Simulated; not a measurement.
# GaGeH2+ (singlet): correlated methods under varied settings

Aim: run GaGeH2+ (singlet) at one geometry under a spread of methods and options, and see what each costs and gives.

The runs use an electronic-structure code, Gaussian basis; the settings change from run to run.

17 further runs of the same task are left out: 1 for a known fault of the program, 1 for a mislabelled method, 4 that didn't finish, 11 set aside as unsound or not needed.

## 1. What is computed

The geometry is a PBE0/def2-TZVP stationary point (not a proven minimum) of the parent state, kept for this charge and spin. No spin-orbit coupling is included. The filled d shell of Ge, Ga may be among the frozen orbitals whatever the setting's name suggests; the logs give the count.

4 atoms, charge 1, spin multiplicity 1.

Atoms are counted from 1 here; the program's logs count them from 0.

Bond lengths: Ge1–Ga2 2.339 Å, Ge1–H3 1.691 Å, Ga2–H4 1.582 Å. Angles: Ga2–Ge1–H3 58.6°, Ge1–Ga2–H4 163.6°.

As a file:

```
Ge    0.0000   -0.0037    1.1629
Ga    0.0000   -0.0229   -1.1765
H     0.0000    1.4325    0.2695
H     0.0000    0.4115   -2.6972
```

## 2. BCCD on UHF/cc-pVDZ

in.yaml

```yaml
crystal:
  periodic: [false, false, false]
  atoms:
    - {symbol: Ge, position_ang: [0.000000, -0.003654, 1.162916]}
    - {symbol: Ga, position_ang: [0.000000, -0.022851, -1.176473]}
    - {symbol: H, position_ang: [0.000000, 1.432545, 0.269458]}
    - {symbol: H, position_ang: [0.000000, 0.411477, -2.697219]}
basis:
  gaussian: {orbitals: cc-pVDZ}
total_charge: 1
magnetization: {spin_polarized: true, initial_magnetization: 0}
correlation: {method: bccd, electrons: outside_noble_gas}
```

The run is started by

```
dft run in.yaml --threads 1 --pin off --events-out ev --progress --plain --max-ram 2393MiB
```

The log of the run:

```text
Functional definition: HF
  name "HF"
  cite "Fock, Z. Phys. 61, 126 (1930) doi:10.1007/BF01340294"
  parent pbe
  exchange = exact_x
  correlation = 0
738 factors; integrals over basis functions are off by at most 1.0e-3 eV
mean field evaluation 1: about -108829.0582 eV, gradient 6.2e0 eV
mean field evaluation 2: about -108829.0613 eV, gradient 6.2e0 eV
mean field evaluation 4: about -108829.5613 eV, gradient 5.1e-1 eV
mean field evaluation 8: about -108829.5667 eV, gradient 1.1e-6 eV
mean field evaluation 16: about -108829.0581 eV, gradient 6.2e0 eV
mean field evaluation 32: about -108829.5589 eV, gradient 5.1e-1 eV
mean field evaluation 64: about -108828.3566 eV, gradient 3.6e-2 eV
mean field evaluation 96: about -108828.1501 eV, gradient 3.0e0 eV
mean field evaluation 128: about -108829.5637 eV, gradient 2.6e-2 eV
mean field evaluation 160: about -108827.1261 eV, gradient 4.1e-4 eV
mean field -108829.57879253 eV, -3999.4132532874 hartree, gradient 5.7e-6 eV, S^2 0.180974; 9 other end points of the search recorded, 0 dependent functions left out
determinant -108829.57879253 eV, -3999.4132532874 hartree, with singles and doubles -108833.66138195 eV, -3999.5632856813 hartree
determinant -108828.35651510 eV, -3999.3683354204 hartree, with singles and doubles -108832.20827852 eV, -3999.5098851154 hartree
determinant -108827.12613064 eV, -3999.3231196255 hartree, with singles and doubles -108830.87185633 eV, -3999.4607725057 hartree
28 core orbitals not correlated: weight in the atoms' cores, before any rotation towards them, 0.998 or more for the frozen orbitals, at most 0.001 for the correlated occupied ones
reference -108829.57879253 eV, -3999.4132532874 hartree; 4, 4 occupied and 32, 32 virtual orbitals, 738 factors
second order -3.09651508 eV of doubles, -0.00000000 eV of singles
cycle   1  -4.10801848 eV  change   -2.5e-2 eV  update   1.6e-2
cycle   2  -4.09602876 eV  change    1.2e-2 eV  update   9.5e-3
cycle   3  -4.09121917 eV  change    4.8e-3 eV  update   7.0e-3
cycle   4  -4.09351819 eV  change   -2.3e-3 eV  update   5.1e-3
cycle   5  -4.09434471 eV  change   -8.3e-4 eV  update   3.0e-3
cycle   6  -4.09396774 eV  change    3.8e-4 eV  update   1.1e-3
cycle   7  -4.09409768 eV  change   -1.3e-4 eV  update   4.1e-4
cycle   8  -4.09426772 eV  change   -1.7e-4 eV  update   1.9e-4
cycle   9  -4.09425912 eV  change    8.6e-6 eV  update   1.1e-4
cycle  10  -4.09421777 eV  change    4.1e-5 eV  update   6.3e-5
cycle  11  -4.09421957 eV  change   -1.8e-6 eV  update   3.6e-5
cycle  12  -4.09423407 eV  change   -1.4e-5 eV  update   1.8e-5
cycle  13  -4.09423294 eV  change    1.1e-6 eV  update   8.0e-6
Total energy: -108833.67302547 eV, -3999.5637135729 hartree
```

Wall time 7.5 s (1 thread of Intel Xeon Platinum 8488C, shared host).

From the report: ⟨S²⟩ of the determinant 0.181 (pure singlet: 0.00); correlation -4.0942 eV; largest double amplitude 0.08.

## 3. BCCD(T) on UHF/def2-mTZVP

Changes to in.yaml since step 2:

```diff
@@ -8,5 +8,7 @@
 basis:
-  gaussian: {orbitals: cc-pVDZ}
+  gaussian: {orbitals: def2-mTZVP, point_charges: [{charge: 0.50, position_ang: [4.178, -0.119, -0.665]}]}
 total_charge: 1
 magnetization: {spin_polarized: true, initial_magnetization: 0}
-correlation: {method: bccd, electrons: outside_noble_gas}
+correlation: {method: bccd_t, electrons: outside_noble_gas}
+accuracy: high
+scf: {lower_state_search: off}
```

The command is unchanged.

The log of the run:

```text
Functional definition: HF
  name "HF"
  cite "Fock, Z. Phys. 61, 126 (1930) doi:10.1007/BF01340294"
  parent pbe
  exchange = exact_x
  correlation = 0
these checks for a lower state are left out or cut short: stability, starts, cluster_reference, orbital_swaps, neighbouring_geometries, increment
1353 factors; integrals over basis functions are off by at most 4.8e-9 eV
mean field evaluation 1: about -108828.6503 eV, gradient 6.8e0 eV
mean field evaluation 2: about -108828.8147 eV, gradient 6.9e0 eV
mean field evaluation 4: about -108829.3483 eV, gradient 1.1e0 eV
mean field evaluation 8: about -108829.3602 eV, gradient 3.5e-4 eV
mean field -108829.36023532 eV, -3999.4052214581 hartree, gradient 1.6e-8 eV, S^2 0.000000; 0 other end points of the search recorded, 0 dependent functions left out
28 core orbitals not correlated: weight in the atoms' cores, before any rotation towards them, 0.998 or more for the frozen orbitals, at most 0.002 for the correlated occupied ones
reference -108829.36023532 eV, -3999.4052214581 hartree; 4, 4 occupied and 46, 46 virtual orbitals, 1353 factors
second order -2.98724723 eV of doubles, -0.00000000 eV of singles
cycle   1  -3.57284329 eV  change   -5.9e-1 eV  update   7.5e-2
cycle   2  -3.83912765 eV  change   -2.7e-1 eV  update   3.2e-2
cycle   3  -3.85617102 eV  change   -1.7e-2 eV  update   9.6e-3
cycle   4  -3.85666996 eV  change   -5.0e-4 eV  update   3.7e-3
cycle   5  -3.85688497 eV  change   -2.2e-4 eV  update   1.4e-3
cycle   6  -3.85663790 eV  change    2.5e-4 eV  update   5.5e-4
cycle   7  -3.85669646 eV  change   -5.9e-5 eV  update   2.5e-4
cycle   8  -3.85682394 eV  change   -1.3e-4 eV  update   9.6e-5
cycle   9  -3.85679929 eV  change    2.5e-5 eV  update   3.6e-5
cycle  10  -3.85678675 eV  change    1.3e-5 eV  update   1.4e-5
cycle  11  -3.85678649 eV  change    2.6e-7 eV  update   6.9e-6
cycle  12  -3.85678870 eV  change   -2.2e-6 eV  update   3.9e-6
cycle  13  -3.85678954 eV  change   -8.3e-7 eV  update   2.4e-6
cycle  14  -3.85678756 eV  change    2.0e-6 eV  update   1.2e-6
cycle  15  -3.85678742 eV  change    1.4e-7 eV  update   4.1e-7
cycle  16  -3.85678753 eV  change   -1.1e-7 eV  update   1.8e-7
cycle  17  -3.85678755 eV  change   -1.9e-8 eV  update   7.5e-8
cycle  18  -3.85678763 eV  change   -8.2e-8 eV  update   4.1e-8
cycle  19  -3.85678764 eV  change   -4.6e-9 eV  update   2.7e-8
cycle  20  -3.85678766 eV  change   -1.9e-8 eV  update   1.9e-7
cycle  21  -3.85678761 eV  change    4.9e-8 eV  update   1.0e-7
cycle  22  -3.85678758 eV  change    2.6e-8 eV  update   4.5e-8
cycle  23  -3.85678757 eV  change    7.6e-9 eV  update   1.6e-8
cycle  24  -3.85678758 eV  change   -3.2e-9 eV  update   6.1e-9
cycle  25  -3.85678758 eV  change  -1.3e-10 eV  update   2.4e-9
cycle  26  -3.85678757 eV  change    1.9e-9 eV  update   1.2e-9
cycle  27  -3.85678757 eV  change   8.6e-10 eV  update  5.6e-10
cycle  28  -3.85678757 eV  change   4.1e-10 eV  update  3.7e-10
perturbative correction -0.12988344 eV, -0.0047731284 hartree
Total energy: -108833.34690633 eV, -3999.5517289156 hartree
Checks for a lower state left out: stability, starts, cluster_reference, orbital_swaps, neighbouring_geometries, increment
```

It took 6 s on 1 thread of Intel Xeon Platinum 8488C, shared host; peak memory 0.41 GiB.

From the report: ⟨S²⟩ of the determinant 0.000 (pure singlet: 0.00); correlation -3.9867 eV; largest double amplitude 0.08.

## 4. CISD/cc-pVDZ

in.yaml

```yaml
crystal:
  periodic: [false, false, false]
  atoms:
    - {symbol: Ge, position_ang: [0.000000, -0.003654, 1.162916]}
    - {symbol: Ga, position_ang: [0.000000, -0.022851, -1.176473]}
    - {symbol: H, position_ang: [0.000000, 1.432545, 0.269458]}
    - {symbol: H, position_ang: [0.000000, 0.411477, -2.697219]}
basis:
  gaussian: {orbitals: cc-pVDZ}
total_charge: 1
correlation: {active_space: {ras: {orbitals: [14, 0, 32], electrons: 28, max_holes: 2, max_particles: 2}, fixed_orbitals: true}}
```

The command is unchanged.

The log of the run:

```text
Functional definition: HF
  name "HF"
  cite "Fock, Z. Phys. 61, 126 (1930) doi:10.1007/BF01340294"
  parent pbe
  exchange = exact_x
  correlation = 0
738 factors; integrals over basis functions are off by at most 1.0e-3 eV
mean field evaluation 1: about -108829.0582 eV, gradient 8.8e0 eV
mean field evaluation 2: about -108829.0613 eV, gradient 8.8e0 eV
mean field evaluation 4: about -108829.5612 eV, gradient 7.2e-1 eV
mean field evaluation 8: about -108829.5667 eV, gradient 5.9e-3 eV
mean field -108829.56666205 eV, -3999.4128075007 hartree, gradient 9.6e-6 eV, S^2 0.000000; 0 other end points of the search recorded, 0 dependent functions left out
reference -108829.56666205 eV, -3999.4128075007 hartree; 32, 32 occupied and 32, 32 virtual orbitals, 738 factors
state -108834.28426464 eV, -3999.5861761982 hartree
Total energy: -108834.28426464 eV, -3999.5861761982 hartree
```

Wall time 9 s (1 thread of Intel Xeon Platinum 8488C, shared host); peak memory 0.26 GiB.

From the report: 149,217 determinants.

## 5. CCSD/cc-pVDZ

Changes to in.yaml since step 4:

```diff
@@ -10,2 +10,4 @@
 total_charge: 1
-correlation: {active_space: {ras: {orbitals: [14, 0, 32], electrons: 28, max_holes: 2, max_particles: 2}, fixed_orbitals: true}}
+magnetization: {spin_polarized: true, initial_magnetization: 0}
+hamiltonian: {xc: {name: r2SCAN}}
+correlation: {method: ccsd, electrons: valence, diis_vectors: 12}
```

Launched as before.

The log of the run:

```text
Functional definition: r2SCAN
  name "r2SCAN"
  cite "Furness, Kaplan, Ning, Perdew & Sun, J. Phys. Chem. Lett. 11, 8208 (2020) doi:10.1021/acs.jpclett.0c02405"
  cite "Furness, Kaplan, Ning, Perdew & Sun, J. Phys. Chem. Lett. 11, 9248 (2020) doi:10.1021/acs.jpclett.0c03077"
  parent r2scan
  parameter k0 = 0.174
  parameter k1 = 0.065
  parameter a1 = 4.9479
  exchange = r2scan_x(k0 = k0, k1 = k1, a1 = a1)
  correlation = r2scan_c
738 factors; integrals over basis functions are off by at most 1.0e-3 eV
mean field evaluation 1: about -108916.2905 eV, gradient 1.0e1 eV
mean field evaluation 2: about -108916.2860 eV, gradient 1.0e1 eV
mean field evaluation 4: about -108917.2174 eV, gradient 1.6e0 eV
mean field evaluation 8: about -108917.2436 eV, gradient 3.4e-2 eV
mean field evaluation 16: about -108917.2437 eV, gradient 4.7e-6 eV
mean field evaluation 32: about -108917.2443 eV, gradient 7.1e-2 eV
mean field evaluation 64: about -108917.2409 eV, gradient 8.1e-2 eV
mean field -108917.24365822 eV, -4002.6348776804 hartree, gradient 4.7e-6 eV, S^2 0.000000; 8 other end points of the search recorded, 0 dependent functions left out
18 core orbitals not correlated: weight in the atoms' cores, before any rotation towards them, 1.000 or more for the frozen orbitals, at most 0.000 for the correlated occupied ones
reference -108828.78593957 eV, -3999.3841164786 hartree; 14, 14 occupied and 32, 32 virtual orbitals, 738 factors
second order -4.68477558 eV of doubles, -0.64509382 eV of singles
cycle   1  -5.52841435 eV  change   -2.2e-1 eV  update   7.9e-2
cycle   2  -5.80760530 eV  change   -2.8e-1 eV  update   2.8e-2
cycle   3  -5.85582027 eV  change   -4.8e-2 eV  update   1.2e-2
cycle   4  -5.85992873 eV  change   -4.1e-3 eV  update   4.0e-3
cycle   5  -5.86038559 eV  change   -4.6e-4 eV  update   1.3e-3
cycle   6  -5.85989066 eV  change    4.9e-4 eV  update   5.5e-4
cycle   7  -5.85989528 eV  change   -4.6e-6 eV  update   2.1e-4
cycle   8  -5.85997092 eV  change   -7.6e-5 eV  update   8.3e-5
cycle   9  -5.85996953 eV  change    1.4e-6 eV  update   3.0e-5
Total energy: -108834.64590910 eV, -3999.5994663869 hartree
```

Run time: 16 s. Hardware: 1 thread of Intel Xeon Platinum 8488C, shared host.

From the report: ⟨S²⟩ of the determinant 0.000 (pure singlet: 0.00); correlation -5.8600 eV; T1 0.017; largest double amplitude 0.07. The orbitals are Kohn-Sham ones, so correlation energy and T1 don't compare with those on Hartree-Fock orbitals.

## 6. CCSDT(Q)/B on UHF/cc-pVDZ

Changes to in.yaml since step 5:

```diff
@@ -11,3 +11,4 @@
 magnetization: {spin_polarized: true, initial_magnetization: 0}
-hamiltonian: {xc: {name: r2SCAN}}
-correlation: {method: ccsd, electrons: valence, diis_vectors: 12}
+hamiltonian: {pseudopotentials: {relativity: none}}
+correlation: {method: ccsdt_q_b, electrons: outside_noble_gas}
+output: {forces: true}
```

Same command.

The log of the run:

```text
Functional definition: HF
  name "HF"
  cite "Fock, Z. Phys. 61, 126 (1930) doi:10.1007/BF01340294"
  parent pbe
  exchange = exact_x
  correlation = 0
1285 factors; integrals over basis functions are off by at most 1.8e-7 eV
mean field evaluation 1: about -108829.0558 eV, gradient 6.2e0 eV
mean field evaluation 2: about -108829.0612 eV, gradient 6.2e0 eV
mean field evaluation 4: about -108829.5608 eV, gradient 5.1e-1 eV
mean field evaluation 8: about -108829.5668 eV, gradient 3.9e-7 eV
mean field evaluation 16: about -108829.5789 eV, gradient 3.0e-6 eV
mean field evaluation 32: about -108829.5668 eV, gradient 1.5e-6 eV
mean field evaluation 64: about -108828.3564 eV, gradient 1.0e-1 eV
mean field evaluation 96: about -108827.1263 eV, gradient 4.6e-4 eV
mean field evaluation 128: about -108827.1263 eV, gradient 8.6e-4 eV
mean field evaluation 160: about -108827.1263 eV, gradient 6.4e-3 eV
mean field -108829.57893177 eV, -3999.4132584045 hartree, gradient 3.0e-6 eV, S^2 0.180984; 9 other end points of the search recorded, 0 dependent functions left out
determinant -108829.57893177 eV, -3999.4132584045 hartree, with singles and doubles -108833.66153207 eV, -3999.5632911983 hartree
determinant -108828.35667045 eV, -3999.3683411294 hartree, with singles and doubles -108832.20844124 eV, -3999.5098910952 hartree
determinant -108827.12628003 eV, -3999.3231251154 hartree, with singles and doubles -108830.87201293 eV, -3999.4607782605 hartree
determinant -108829.56679981 eV, -3999.4128125631 hartree, with singles and doubles -108833.67877444 eV, -3999.5639248435 hartree
determinant -108829.57893177 eV, -3999.4132584045 hartree, with singles and doubles -108833.67295123 eV, -3999.5637108445 hartree
determinant -108829.56679981 eV, -3999.4128125631 hartree, with singles and doubles -108833.67863950 eV, -3999.5639198846 hartree
28 core orbitals not correlated: weight in the atoms' cores, before any rotation towards them, 0.998 or more for the frozen orbitals, at most 0.002 for the correlated occupied ones
reference -108829.56679981 eV, -3999.4128125631 hartree; 4, 4 occupied and 32, 32 virtual orbitals, 1285 factors
second order -3.18907416 eV of doubles, -0.00000000 eV of singles
cycle   1  -3.81999267 eV  change   -6.3e-1 eV  update   8.0e-2
cycle   2  -4.21151546 eV  change   -3.9e-1 eV  update   3.7e-2
cycle   3  -4.25084131 eV  change   -3.9e-2 eV  update   1.3e-2
cycle   4  -4.25534950 eV  change   -4.5e-3 eV  update   6.3e-3
cycle   5  -4.25720436 eV  change   -1.9e-3 eV  update   2.4e-3
cycle   6  -4.25588091 eV  change    1.3e-3 eV  update   1.3e-3
cycle   7  -4.25599458 eV  change   -1.1e-4 eV  update   6.4e-4
cycle   8  -4.25651337 eV  change   -5.2e-4 eV  update   3.6e-4
cycle   9  -4.25649262 eV  change    2.1e-5 eV  update   1.7e-4
cycle  10  -4.25632739 eV  change    1.7e-4 eV  update   7.6e-5
cycle  11  -4.25631359 eV  change    1.4e-5 eV  update   3.6e-5
cycle  12  -4.25633681 eV  change   -2.3e-5 eV  update   1.4e-5
cycle  13  -4.25635894 eV  change   -2.2e-5 eV  update   6.1e-6
cycle  14  -4.25636342 eV  change   -4.5e-6 eV  update   2.7e-6
cycle  15  -4.25636212 eV  change    1.3e-6 eV  update   1.5e-6
cycle  16  -4.25636083 eV  change    1.3e-6 eV  update   7.7e-7
cycle  17  -4.25636029 eV  change    5.5e-7 eV  update   3.8e-7
perturbative correction -0.00657499 eV, -0.0002416264 hartree
the calculation of the forces begins
Total energy: -108833.82973508 eV, -3999.5694725450 hartree
Atom 0 at     0.000000    -0.003654     1.162916 Å, force    -0.000000     0.057282     2.241087 eV/Å
Atom 1 at     0.000000    -0.022851    -1.176473 Å, force     0.000000    -0.114242    -2.609192 eV/Å
Atom 2 at     0.000000     1.432545     0.269458 Å, force     0.000000     0.134989     0.239896 eV/Å
Atom 3 at     0.000000     0.411477    -2.697219 Å, force    -0.000000    -0.078029     0.128209 eV/Å
Dipole moment:    -0.000000    -0.066390    -0.168366 e Å
```

Wall time 80 s (1 thread of Intel Xeon Platinum 8488C, shared host); peak memory 1.1 GiB.

From the report: ⟨S²⟩ of the determinant 0.000 (pure singlet: 0.00); correlation -4.2629 eV; T1 0.016; largest double amplitude 0.08.

## 7. All runs side by side

```
                                            level         correlated  functions   energy (eV)   time
                              BCCD on UHF/cc-pVDZ  outside noble gas         64  -108833.6730  7.5 s
BCCD(T) on UHF/def2-mTZVP (beside a point charge)  outside noble gas         78  -108833.3469    6 s
                                     CISD/cc-pVDZ            valence         64  -108834.2843    9 s
                CCSD/cc-pVDZ (on r2SCAN orbitals)            valence         64  -108834.6459   16 s
                        CCSDT(Q)/B on UHF/cc-pVDZ  outside noble gas         64  -108833.8297   80 s
```

## 8. Results

```
quantity                                                   value
    runs                                                       5
quickest  BCCD(T) on UHF/def2-mTZVP (beside a point charge), 6 s
 slowest                         CCSDT(Q)/B on UHF/cc-pVDZ, 80 s
```

In words: Total energies in different bases, with other cores or another treatment of relativity can't be set against each other. CCSDT(Q)/B on UHF/cc-pVDZ took 13 times as long as BCCD(T) on UHF/def2-mTZVP (beside a point charge); the jobs differ in more than the method.
